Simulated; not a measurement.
Wanted: the native input for a run.

| Property | Result |
| --- | --- |
| Task | relaxation of cell and atoms |
| Functional | r2SCAN |
| Potentials or basis | built-in PAW |
| Cutoff | 500 eV (not typed: the program's choice for these potentials) |
| k mesh | 11 × 11 × 7 |
| Occupations | fermi-dirac, width 0.05 eV |
| Spin | collinear spin, ferromagnetic start |
| Starting moments | [0.6, 3.0] μB |
| Target pressure | 2 GPa |
| Target pressure (GPa) | 2 |

The system is FeCu.

```xyz
2
Lattice="1.4383 -1.9879 0.0000 1.4383 1.9879 0.0000 0.0000 0.0000 4.1381" Properties=species:S:1:pos:R:3 pbc="T T T"
Cu    1.4383    0.0000    2.0691
Fe    0.0000    0.0000    0.0000
```

The cell comes from a database or a generator and needn't be the stable form of this composition.

One way to write it, as run:

input.yaml

```yaml
crystal:
  lattice:
    - [1.438272, -1.987934, 0.0]
    - [1.438272, 1.987934, 0.0]
    - [0.0, 0.0, 4.138135]
  atoms:
    - { symbol: Cu, position: [0.5, 0.5, 0.5], spin: 0.6 }
    - { symbol: Fe, position: [0.0, 0.0, 0.0], spin: 3.0 }
hamiltonian:
  xc: r2scan
  pseudopotentials: { kind: paw }
magnetization:
  spin_polarized: true
kpoints:
  mp_grid: { grid: [11, 11, 7] }
scf:
  occupations: { method: fermi_dirac, width: 0.05 }
output:
  forces: true
  stress: true
  eigenvalues: true
relax:
  f_tol: 0.01
  max_steps: 40
  cell: { stress_tol: 0.05, p_target: 2.0 }
```

Potentials or basis: built-in PAW.

Run with:

```bash
$ dft run input.yaml --threads 2 --pin off --max-ram 5632MiB --backend cpu --events-out ev --progress --plain --runs-dir out
```

Results of the run:

* Relaxed volume: 11.67 Å³/atom
* Relaxed cell: a = 2.509 Å, b = 2.509 Å, c = 3.708 Å, α = 90.00°, β = 90.00°, γ = 90.04°
* Space group after relaxing (to 0.05 Å): P4/mmm (No. 123)
* Energy change on relaxing (the enthalpy is what falls): -31.2 meV/atom
* Ionic steps: 16
* Pressure after relaxing: 2.0 GPa
* Band gap on the k mesh: none (metal or under the smearing width)
* Net moment: 2.90 μB per cell
* Absolute moment: 3.34 μB per cell
* Site moments: Cu +0.08; Fe +2.94 μB

Caveat: the magnetic or orbital state may not be the lowest; the plane-wave basis is chosen anew once the cell has moved, so the energies of steps on either side of that aren't comparable; the PAW data sets come from PBE, with cores solved anew for the run's functional, which leaves a small shift of forces and pressure.

Wall time 3.5 min on 2 threads of Arm Neoverse V2, with other jobs on the host, peak memory 0.52 GiB.
